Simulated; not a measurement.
# BP: the cost of one run

Program: an electronic-structure code. Level of theory: DFT PBEsol, scalar-relativistic, plane waves, PAW. These are calculated values, not measurements.

4 further runs of the same task are left out: 2 that didn't finish, 2 set aside as unsound or not needed.

### Step 1. The structure to begin with

Symmetry: P6_3mc, No. 186, hexagonal system. Conventional cell: a = 4.149 Å, b = 4.149 Å, c = 6.811 Å, α = 90.00°, β = 90.00°, γ = 120.00°. Around In (site symmetry 3m) lie 4 P at 2.54 to 2.55 Å. Around P (site symmetry 3m) lie 4 In at 2.54 to 2.55 Å.

Structure file:

```
In P
1.0
     4.14869    0.00000    0.00000
    -2.07434    3.59287    0.00000
     0.00000    0.00000    6.81099
In P
2 2
Direct
  0.66667 0.33333 0.50022
  0.33333 0.66667 0.00022
  0.66667 0.33333 0.87478
  0.33333 0.66667 0.37478
```

It goes back to an entry of the Materials Project, which need not be the stable form.

It is the result of an earlier relaxation at this level (volume 25.38 Å³/atom; gap on the mesh: 0.63 eV).

### Step 2. In → B: the starting cell

BP starts from the relaxed positions of InP, with all lengths scaled by 0.842, a guess from tabulated radii.

### Step 3. Probe: one point at the start (BP)

The input, input.yaml:

```yaml
crystal:
  lattice:
    - [3.4913002083, 0.0, 0.0]
    - [-1.7456501041, 3.0235546726, 0.0]
    - [0.0, 0.0, 5.731742756]
  atoms:
    - { symbol: B, position: [0.6666666667, 0.3333333333, 0.5002244459] }
    - { symbol: B, position: [0.3333333333, 0.6666666667, 0.0002244459] }
    - { symbol: P, position: [0.6666666667, 0.3333333333, 0.8747765541] }
    - { symbol: P, position: [0.3333333333, 0.6666666667, 0.3747765541] }
basis:
  ecutwfc: 420
kpoints:
  mp_grid: { grid: [6, 6, 4] }
hamiltonian:
  xc: pbesol
scf:
  occupations: { method: gaussian, width: 0.1 }
output:
  forces: true
  stress: true
  eigenvalues: true
```

Run with:

```
$ dft run input.yaml --threads 1 --pin off --max-ram 2560MiB --backend cpu --events-out ev --progress --plain --runs-dir out
```

**Question.** How long does this run take on 1 thread of Intel Xeon Platinum 8259CL at 2.50GHz (Skylake/Cascade Lake), shared host, and how much memory does it need?

About 1.7 s, with a peak of 0.36 GiB.
